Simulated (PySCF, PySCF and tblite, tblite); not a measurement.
# C₇H₁₄: conformers and averaged spectra, part 3 of 3

PySCF and tblite. Atoms count from 0.

### Step 14. Couplings, conformer 2: B3LYP/pcSseg-1+pcJ-1

Job settings and geometry (Å):

```
{"job": {"xc": "B3LYP", "basis": {"default": "pcSseg-1", "H": "pcJ-1"}, "nuclei": ["H", "F", "P", "Si", "B"], "kind": "j"}, "charge": 0, "multiplicity": 1}
C      2.487195     0.583419     0.076856
C      1.229370    -0.166612     0.487219
C      0.319356    -0.547612    -0.683316
C     -0.393958     0.656258    -1.312690
C     -1.591700     0.933601    -0.387983
C     -1.893904    -0.408800     0.319152
C     -0.869556    -1.407844    -0.240889
H      2.253374     1.532317    -0.430407
H      3.097876    -0.017177    -0.616408
H      3.114561     0.824416     0.948213
H      0.661644     0.434961     1.219223
H      1.515606    -1.089906     1.020081
H      0.932411    -1.079316    -1.431853
H      0.258056     1.533246    -1.444137
H     -0.749714     0.375088    -2.317458
H     -2.457279     1.313975    -0.950866
H     -1.341570     1.711780     0.349776
H     -1.777619    -0.306377     1.409108
H     -2.926868    -0.747851     0.152114
H     -1.288073    -1.920969    -1.122332
H     -0.588130    -2.189653     0.481611
```

Output:

```text
coarse grid: 16288 points
cycle   1  E = -275.0357827881  dE =  4.757e-01  |g| = 5.178e-01  |ddm| = 3.354e+00
cycle   2  E = -274.9841482679  dE =  5.163e-02  |g| = 6.906e-01  |ddm| = 1.100e+00
cycle   3  E = -275.1105107383  dE = -1.264e-01  |g| = 5.584e-02  |ddm| = 6.861e-01
cycle   4  E = -275.1110639822  dE = -5.532e-04  |g| = 2.347e-02  |ddm| = 7.709e-02
cycle   5  E = -275.1111831299  dE = -1.191e-04  |g| = 7.460e-03  |ddm| = 2.374e-02
cycle   6  E = -275.1111965282  dE = -1.340e-05  |g| = 8.127e-04  |ddm| = 6.235e-03
cycle   7  E = -275.1111966901  dE = -1.619e-07  |g| = 2.035e-04  |ddm| = 1.153e-03
final grid: 153664 points
cycle   8  E = -275.1730622865  dE = -6.898e-05  |g| = 7.297e-03  |ddm| = 3.588e-02
cycle   9  E = -275.1730520367  dE =  1.025e-05  |g| = 9.652e-03  |ddm| = 1.464e-02
cycle  10  E = -275.1730761532  dE = -2.412e-05  |g| = 6.419e-04  |ddm| = 8.834e-03
cycle  11  E = -275.1730762349  dE = -8.169e-08  |g| = 2.480e-04  |ddm| = 9.788e-04
cycle  12  E = -275.1730762488  dE = -1.390e-08  |g| = 6.432e-05  |ddm| = 2.320e-04
cycle  13  E = -275.1730762498  dE = -9.802e-10  |g| = 1.112e-05  |ddm| = 6.405e-05
converged SCF energy = -275.1730762498

Indirect spin-spin couplings (Hz)
  i      j    bonds     total        FC       PSO       DSO        SD
  7 H    8 H    2    -13.786   -13.679     2.222    -2.330         -
  7 H    9 H    2    -14.566   -14.445     2.312    -2.433         -
  7 H   10 H    3      4.241     4.339     0.239    -0.337         -
  7 H   11 H    3     16.836    17.236     2.293    -2.693         -
  7 H   12 H    4     -0.332    -0.235     0.146    -0.244         -
  7 H   14 H    5     -0.159    -0.093     0.360    -0.427         -
  7 H   19 H    5     -0.212    -0.063     0.890    -1.039         -
  7 H   20 H    5     -0.181    -0.012     0.939    -1.109         -
  8 H    9 H    2    -14.235   -14.095     2.373    -2.514         -
  8 H   10 H    3     16.113    16.507     2.252    -2.646         -
  8 H   11 H    3      4.390     4.504     0.321    -0.436         -
  8 H   19 H    5     -0.194    -0.093     0.599    -0.700         -
  9 H   10 H    3      3.705     3.801     0.184    -0.280         -
  9 H   11 H    3      3.895     4.013     0.271    -0.390         -
  9 H   12 H    4     -0.396    -0.185     1.167    -1.378         -
  9 H   13 H    5     -0.205    -0.106     0.533    -0.632         -
  9 H   14 H    5     -0.167     0.027     1.126    -1.320         -
  9 H   15 H    6     -0.165    -0.016     0.855    -1.004         -
  9 H   19 H    5      0.208     0.371     1.048    -1.211         -
 10 H   11 H    2    -15.121   -15.172     1.603    -1.553         -
 10 H   12 H    3     13.777    14.155     2.161    -2.539         -
 10 H   13 H    4     -0.311    -0.290    -0.362     0.340         -
 10 H   14 H    4     -0.608    -0.359     1.393    -1.642         -
 10 H   15 H    5     -0.200    -0.059     0.854    -0.995         -
 10 H   16 H    5      0.365     0.039    -1.960     2.286         -
 10 H   17 H    5      0.434     0.125    -1.869     2.178         -
 10 H   19 H    4     -0.824    -0.565     1.403    -1.662         -
 10 H   20 H    4     -0.307    -0.265    -0.103     0.060         -
 11 H   12 H    3      2.749     2.812     0.203    -0.265         -
 11 H   13 H    4     -0.496    -0.244     1.338    -1.591         -
 11 H   14 H    4      1.186     1.413     1.470    -1.697         -
 11 H   15 H    5     -0.340    -0.126     1.289    -1.503         -
 11 H   19 H    4     -0.253    -0.075     0.936    -1.114         -
 12 H   13 H    3      0.458     0.602     0.598    -0.742         -
 12 H   14 H    3      6.716     6.670    -0.395     0.441         -
 12 H   16 H    4     -0.945    -0.662     1.528    -1.811         -
 12 H   17 H    4     -0.963    -0.682     1.522    -1.804         -
 12 H   19 H    3      7.048     7.010    -0.374     0.412         -
 12 H   20 H    3      0.503     0.644     0.615    -0.756         -
 13 H   14 H    2    -14.382   -14.407     1.802    -1.777         -
 13 H   15 H    3      0.744     0.961     0.946    -1.163         -
 13 H   16 H    3      9.506     9.477    -0.366     0.395         -
 13 H   17 H    4     -0.191     0.047     1.129    -1.368         -
 13 H   18 H    4     -0.877    -0.611     1.583    -1.849         -
 13 H   19 H    4     -0.313    -0.050     1.428    -1.691         -
 13 H   20 H    4      1.941     2.208     1.632    -1.899         -
 14 H   15 H    3     11.653    11.640    -0.349     0.362         -
 14 H   16 H    3     12.511    12.881     2.016    -2.386         -
 14 H   17 H    4     -0.815    -0.523     1.635    -1.927         -
 14 H   18 H    4     -0.456    -0.293     0.466    -0.628         -
 14 H   19 H    4      0.193     0.075    -1.016     1.134         -
 14 H   20 H    4     -0.277    -0.010     1.445    -1.712         -
 15 H   16 H    2    -15.150   -15.148     1.933    -1.936         -
 15 H   17 H    3      5.390     5.714     1.598    -1.922         -
 15 H   18 H    3     11.827    11.806    -0.339     0.359         -
 15 H   19 H    4     -0.452    -0.295     0.419    -0.576         -
 15 H   20 H    4     -0.889    -0.618     1.600    -1.871         -
 16 H   17 H    3     14.388    14.324    -0.642     0.706         -
 16 H   18 H    3      4.960     5.280     1.561    -1.881         -
 16 H   19 H    4     -0.843    -0.550     1.633    -1.926         -
 17 H   18 H    2    -15.016   -15.010     1.949    -1.955         -
 17 H   19 H    3     12.968    13.343     2.049    -2.424         -
 17 H   20 H    3      9.393     9.376    -0.300     0.317         -
 18 H   19 H    3     11.520    11.512    -0.315     0.323         -
 18 H   20 H    3      0.659     0.883     0.975    -1.200         -
 19 H   20 H    2    -13.906   -13.906     1.883    -1.882         -
```

Wall time 52 s (1 thread of Arm Neoverse V2, shared host); peak memory 1.2 GiB.

This run: HOMO -8.36 eV, LUMO 0.94 eV; dipole 0.04 D.

### Step 15. Couplings, conformer 3: B3LYP/pcSseg-1+pcJ-1

Job settings and geometry (Å):

```
{"job": {"xc": "B3LYP", "basis": {"default": "pcSseg-1", "H": "pcJ-1"}, "nuclei": ["H", "F", "P", "Si", "B"], "kind": "j"}, "charge": 0, "multiplicity": 1}
C      2.403328     0.529126     0.106275
C      1.645063    -0.772663    -0.113366
C      0.123264    -0.687627    -0.006723
C     -0.578069     0.161470    -1.075506
C     -1.976816     0.475319    -0.503671
C     -1.930395     0.047883     0.979812
C     -0.444733    -0.116000     1.292981
H      2.085399     1.317743    -0.593174
H      3.483707     0.381367    -0.041236
H      2.264782     0.917355     1.126983
H      2.004657    -1.522414     0.612571
H      1.900025    -1.178770    -1.108091
H     -0.265149    -1.719579    -0.099063
H     -0.014864     1.096208    -1.230824
H     -0.615367    -0.347515    -2.050893
H     -2.769339    -0.062881    -1.045779
H     -2.210322     1.546395    -0.603730
H     -2.437020     0.761096     1.647705
H     -2.438645    -0.921788     1.109534
H     -0.248753    -0.752346     2.170563
H      0.009205     0.869632     1.496289
```

Output:

```text
coarse grid: 16288 points
cycle   1  E = -275.0372306716  dE =  4.820e-01  |g| = 5.166e-01  |ddm| = 3.372e+00
cycle   2  E = -274.9887142875  dE =  4.852e-02  |g| = 6.809e-01  |ddm| = 1.096e+00
cycle   3  E = -275.1117839197  dE = -1.231e-01  |g| = 5.310e-02  |ddm| = 6.777e-01
cycle   4  E = -275.1122950908  dE = -5.112e-04  |g| = 2.189e-02  |ddm| = 7.611e-02
cycle   5  E = -275.1123965775  dE = -1.015e-04  |g| = 7.793e-03  |ddm| = 2.352e-02
cycle   6  E = -275.1124111260  dE = -1.455e-05  |g| = 7.395e-04  |ddm| = 6.849e-03
cycle   7  E = -275.1124112719  dE = -1.459e-07  |g| = 1.380e-04  |ddm| = 1.304e-03
final grid: 153664 points
cycle   8  E = -275.1725184727  dE = -6.061e-05  |g| = 6.875e-03  |ddm| = 3.131e-02
cycle   9  E = -275.1725094057  dE =  9.067e-06  |g| = 9.066e-03  |ddm| = 1.385e-02
cycle  10  E = -275.1725307037  dE = -2.130e-05  |g| = 5.064e-04  |ddm| = 8.319e-03
cycle  11  E = -275.1725307515  dE = -4.780e-08  |g| = 2.307e-04  |ddm| = 7.733e-04
cycle  12  E = -275.1725307636  dE = -1.208e-08  |g| = 5.606e-05  |ddm| = 2.131e-04
cycle  13  E = -275.1725307644  dE = -7.468e-10  |g| = 8.243e-06  |ddm| = 6.269e-05
converged SCF energy = -275.1725307644

Indirect spin-spin couplings (Hz)
  i      j    bonds     total        FC       PSO       DSO        SD
  7 H    8 H    2    -14.893   -14.778     2.284    -2.398         -
  7 H    9 H    2    -13.527   -13.433     2.156    -2.250         -
  7 H   10 H    3     16.933    17.332     2.312    -2.711         -
  7 H   11 H    3      3.501     3.641     0.384    -0.524         -
  7 H   12 H    4     -0.851    -0.599     1.284    -1.535         -
  7 H   18 H    6     -0.166    -0.019     0.833    -0.980         -
  8 H    9 H    2    -14.722   -14.604     2.300    -2.418         -
  8 H   10 H    3      3.423     3.552     0.329    -0.459         -
  8 H   11 H    3      4.742     4.844     0.202    -0.304         -
  8 H   13 H    5     -0.243    -0.154     0.520    -0.609         -
  8 H   20 H    5     -0.206    -0.103     0.691    -0.794         -
  9 H   10 H    3      4.946     5.056     0.241    -0.351         -
  9 H   11 H    3     16.762    17.162     2.302    -2.703         -
  9 H   12 H    4     -0.789    -0.550     1.182    -1.421         -
  9 H   14 H    5     -0.176     0.016     1.024    -1.216         -
 10 H   11 H    2    -15.822   -15.817     1.828    -1.832         -
 10 H   12 H    3      5.073     5.043    -0.296     0.325         -
 10 H   13 H    4     -0.767    -0.530     1.308    -1.545         -
 10 H   14 H    4     -0.705    -0.511     1.106    -1.300         -
 10 H   16 H    5      0.159     0.342     1.088    -1.270         -
 10 H   20 H    4     -0.400    -0.270     0.330    -0.460         -
 11 H   12 H    3      3.286     3.305    -0.061     0.042         -
 11 H   13 H    4     -0.329    -0.288    -0.179     0.138         -
 11 H   17 H    5      0.529     0.712     1.142    -1.326         -
 11 H   18 H    5     -0.164    -0.028     0.795    -0.931         -
 11 H   19 H    4     -0.689    -0.479     1.215    -1.425         -
 11 H   20 H    4     -0.859    -0.623     1.240    -1.476         -
 12 H   13 H    3     13.612    13.988     2.086    -2.462         -
 12 H   14 H    3      8.116     8.087    -0.332     0.361         -
 12 H   15 H    4     -0.295    -0.236    -0.110     0.051         -
 12 H   16 H    4     -0.847    -0.571     1.555    -1.831         -
 12 H   17 H    4     -0.441    -0.182     1.427    -1.686         -
 12 H   19 H    3      5.432     5.442    -0.109     0.098         -
 12 H   20 H    3     13.746    14.138     2.153    -2.544         -
 13 H   14 H    2    -14.188   -14.232     1.777    -1.734         -
 13 H   15 H    3      8.532     8.868     1.769    -2.105         -
 13 H   16 H    3     14.058    13.985    -0.622     0.695         -
 13 H   17 H    4     -0.376    -0.166     0.859    -1.068         -
 13 H   18 H    4     -0.787    -0.499     1.613    -1.902         -
 13 H   19 H    4     -0.696    -0.425     1.436    -1.707         -
 14 H   15 H    3     11.164    11.142    -0.345     0.367         -
 14 H   16 H    3      2.521     2.804     1.318    -1.601         -
 14 H   17 H    4     -0.735    -0.465     1.627    -1.898         -
 14 H   18 H    4     -0.454    -0.257     0.779    -0.976         -
 14 H   19 H    4      1.356     1.609     1.583    -1.836         -
 14 H   20 H    4     -0.540    -0.268     1.485    -1.757         -
 15 H   16 H    2    -15.176   -15.157     1.998    -2.017         -
 15 H   17 H    3      1.628     1.902     1.261    -1.536         -
 15 H   18 H    3     13.154    13.115    -0.453     0.492         -
 15 H   19 H    4      0.451     0.696     1.390    -1.635         -
 15 H   20 H    4     -0.841    -0.560     1.565    -1.845         -
 16 H   17 H    3     10.816    10.801    -0.277     0.293         -
 16 H   18 H    3      9.832    10.195     1.927    -2.290         -
 16 H   19 H    4     -0.949    -0.678     1.523    -1.795         -
 16 H   20 H    4     -0.302    -0.246    -0.155     0.100         -
 17 H   18 H    2    -14.181   -14.157     1.997    -2.020         -
 17 H   19 H    3      0.372     0.567     0.778    -0.974         -
 17 H   20 H    3      7.981     8.002    -0.144     0.123         -
 18 H   19 H    3      7.264     7.282    -0.115     0.097         -
 18 H   20 H    3     14.209    14.592     2.147    -2.530         -
 19 H   20 H    2    -13.071   -13.106     1.778    -1.742         -
```

Wall time 51 s (1 thread of Arm Neoverse V2, shared host); peak memory 1.2 GiB.

This run: HOMO -8.30 eV, LUMO 1.01 eV; dipole 0.11 D.

### Step 16. The ensemble: properties at PBE0/pcSseg-1 in chloroform

Job settings and geometry (Å):

```
{"job": {"study": "conf", "smiles": "CCC1CCCC1", "search": {"seed": 4527, "n_embed": 90, "ff_keep": 18, "window": 3.0, "nmax": 8, "temps": [150, 200, 250, 298.15, 400], "t_ref": 298.15, "order": 0.0005, "geom": true}, "level": {"nmr": {"xc": "PBE0", "basis": "pcSseg-1", "solvent": "chloroform"}, "sp": {"xc": "B3LYP", "basis": "def2-TZVP", "solvent": "chloroform"}, "j": {"xc": "B3LYP", "basis": {"default": "pcSseg-1", "H": "pcJ-1"}, "nuclei": ["H", "F", "P", "Si", "B"], "top": 4}}, "kind": "conf"}, "charge": 0, "multiplicity": 1}
C      2.670913     0.461640     0.180330
C      1.605251    -0.369441    -0.518329
C      0.238599    -0.318036     0.149025
C     -0.831401    -1.180563    -0.520019
C     -2.134801    -0.712250     0.126790
C     -1.929457     0.795502     0.398589
C     -0.427754     1.063376     0.174027
H      2.411429     1.531772     0.186865
H      3.648719     0.362587    -0.315150
H      2.796538     0.146945     1.229223
H      1.935941    -1.421146    -0.571295
H      1.498596    -0.034207    -1.566284
H      0.348014    -0.667482     1.194581
H     -0.838710    -0.964179    -1.603816
H     -0.650635    -2.261173    -0.406690
H     -2.286020    -1.250294     1.076741
H     -3.019078    -0.918887    -0.495075
H     -2.545264     1.416852    -0.269157
H     -2.234079     1.053626     1.424463
H      0.002501     1.735810     0.930844
H     -0.268223     1.546491    -0.806136
```

Output:

```text
conformer  sym    E(xTB)   E(DFT)   G(298.15 K)  weight  dipole/D
    1     C1      0.000    0.000    0.000   0.8182    0.083
    2     C1      0.573    0.854    1.248   0.0995    0.060
    3     C1      1.387    1.299    1.360   0.0824    0.152

mean shielding (ppm) by class
class atoms           150 K      200 K      250 K   298.15 K      400 K
  0 C  0            169.495    169.685    169.917    170.143    170.554
  1 C  1             153.92    154.145    154.405    154.647    155.075
  2 C  2            139.136    139.237    139.354    139.463    139.657
  3 C  3,6          149.309     149.48    149.678    149.864    150.194
  4 C  4,5          158.905    158.967    159.026    159.074    159.148
  5 H  7,8,9         30.281     30.286     30.291     30.296     30.305
  6 H  10,11         30.042     30.042      30.04     30.037     30.031
  7 H  12            29.989     29.973     29.955     29.939     29.911
  8 H  13,20         30.422     30.395     30.365     30.339     30.293
  9 H  14,19         29.591     29.607     29.625     29.642     29.671
 10 H  15,18         29.702     29.701     29.701     29.701     29.701
 11 H  16,17         29.637      29.64     29.643     29.645      29.65
```

The search (ETKDG and KDG, MMFF94s, GFN2-xTB) embedded 90 structures, kept 3 distinct ones after the force field and 3 after xTB; 3 were carried on (window 3.0 kcal/mol at the search's own energies). Energies: B3LYP/def2-TZVP in chloroform with D3(BJ).

Conformer by conformer (298 K):

```tsv
no.	group	mirror pair	ΔE xTB	ΔE DFT	ΔG	weight (%)	μ (D)	C0–C1–C2–C3 (°)	A, B, C (GHz)
1	C1	yes	0.00	0.00	0.00	81.8	0.08	-178	5.44, 1.66, 1.38
2	C1	yes	0.57	0.85	1.25	9.9	0.06	-71	4.48, 1.87, 1.65
3	C1	yes	1.39	1.30	1.36	8.2	0.15	65	4.91, 1.75, 1.55
```

Energies in kcal/mol. ΔG holds xTB vibrations and rotation, symmetry numbers and mirror pairs.

Weights (%) by temperature:

```tsv
no.	150 K	200 K	250 K	298 K	400 K
1	96.5	91.8	86.6	81.8	73.6
2	2.4	5.1	7.7	9.9	13.5
3	1.1	3.1	5.7	8.2	13.0
```

Other ways of weighting, at the same temperature:

```tsv
scheme	1	2	3	mean μ (D)
DFT free energy	82	10	8	0.09
DFT energy, symmetry counted	74	18	8	0.09
DFT energy alone	74	18	8	0.09
xTB energy, symmetry counted	68	26	7	0.08
xTB free energy	78	15	7	0.08
lowest conformer only	100	0	0	0.08
equal weights	33	33	33	0.10
conformers found from three starts alone	100	0	0	0.08
```

Shifts against references run at the same level (¹³C TMS 185.2, ¹H TMS 31.25 ppm of shielding), by class of atoms, at 298 K:

```tsv
atoms	environment	no. 1	no. 2	no. 3	average	measured
C2	sp3 CH in a ring	46.1	44.6	43.1	45.7	42.3
C3, C6	sp3 CH2 in a ring	36.0	33.5	30.8	35.3	32.6
C1	sp3 CH2	31.4	27.8	25.0	30.5	–
C4, C5	sp3 CH2 in a ring	26.3	23.7	26.7	26.1	25.4
C0	methyl carbon	15.8	14.7	7.9	15.0	–
H14, H19	hydrogen on an sp3 CH2 in a ring	1.67	1.41	1.23	1.61	–
H16, H17	hydrogen on an sp3 CH2 in a ring	1.61	1.53	1.59	1.60	–
H15, H18	hydrogen on an sp3 CH2 in a ring	1.55	1.54	1.55	1.55	–
H12	hydrogen on an sp3 CH in a ring	1.25	1.54	1.63	1.31	–
H10, H11	hydrogen on an sp3 CH2	1.21	0.98	1.51	1.21	–
H7, H8, H9	hydrogen on a methyl carbon	0.97	0.91	0.82	0.95	–
H13, H20	hydrogen on an sp3 CH2 in a ring	0.80	1.47	1.27	0.91	–
```

Measured: solution, not stated per compound (mostly CDCl3 or CCl4); Pretsch, Buehlmann, Badertscher, Structure Determination of Organic Compounds, 4th ed. (2009).

Couplings (Hz, B3LYP/pcSseg-1+pcJ-1; one pair named for each class, the eight largest averages at most for each number of bonds), from conformers that hold 100 % of the weight:

```tsv
pair	bonds	no. 1	no. 2	no. 3	average
H10–H11	2	-14.8	-15.1	-15.8	-14.9
H15–H16	2	-14.8	-15.1	-14.7	-14.8
H7–H8	2	-14.1	-14.2	-14.4	-14.2
H13–H14	2	-13.6	-14.1	-13.6	-13.7
H15–H18	3	13.7	11.8	13.2	13.5
H12–H13	3	12.8	0.5	13.7	11.6
H16–H17	3	11.2	14.4	10.8	11.5
H13–H16	3	11.1	9.4	11.0	10.9
H13–H15	3	12.0	0.7	11.4	10.8
H14–H15	3	9.3	11.6	9.2	9.5
H7–H10	3	8.2	8.2	8.4	8.2
H10–H12	3	7.6	8.3	4.2	7.4
H14–H19	4	1.4	0.2	1.4	1.3
H13–H18	4	-0.8	-0.9	-0.8	-0.8
H14–H17	4	-0.8	-0.8	-0.8	-0.8
H12–H16	4	-0.7	-0.9	-0.6	-0.7
H13–H19	4	-0.6	-0.3	-0.6	-0.6
```

Effective distances for nuclear Overhauser effects, ⟨r⁻⁶⟩^(−1/6) as a mean over all pairs of two classes, so longer than the nearest pair where a class holds remote atoms (Å): H15···H16 1.96; H13···H14 1.98; H12···H14 2.45; H7···H10 2.63; H13···H16 2.64; H10···H12 2.65; H14···H15 2.67; H10···H13 2.75.

### Step 17. Results

This closing draws on all 3 parts.

| quantity | value |
| --- | --- |
| conformers | 3; the first in weight is no. 1 (C1), 82 % at 298 K |
| root-mean-square dipole | 0.09 D |
| averaged ¹³C shifts (PBE0/pcSseg-1 in chloroform) | 45.7, 35.3, 30.5, 26.1, 15.0 ppm |
| averaged ¹H shifts (PBE0/pcSseg-1 in chloroform) | 1.61, 1.60, 1.55, 1.31, 1.21, 0.95, 0.91 ppm |

In words: At 298 K conformer 1 holds 82 % of the ensemble (97 % at 150 K, 74 % at 400 K). Among conformers over 5 %, C0 differs by 7.9 ppm, while the average moves by 1.1 ppm from 150 to 400 K. Against 3 measured ¹³C shifts the average misses by 2.3 ppm, the leading conformer alone by 2.7 ppm. Vibration is missing from the shifts, so part of that gap is not the functional's. Among vicinal couplings, H12–H13 differs most between the conformers listed (12.8 for no. 1, 0.5 for no. 2, 13.7 for no. 3; average 11.6 Hz).
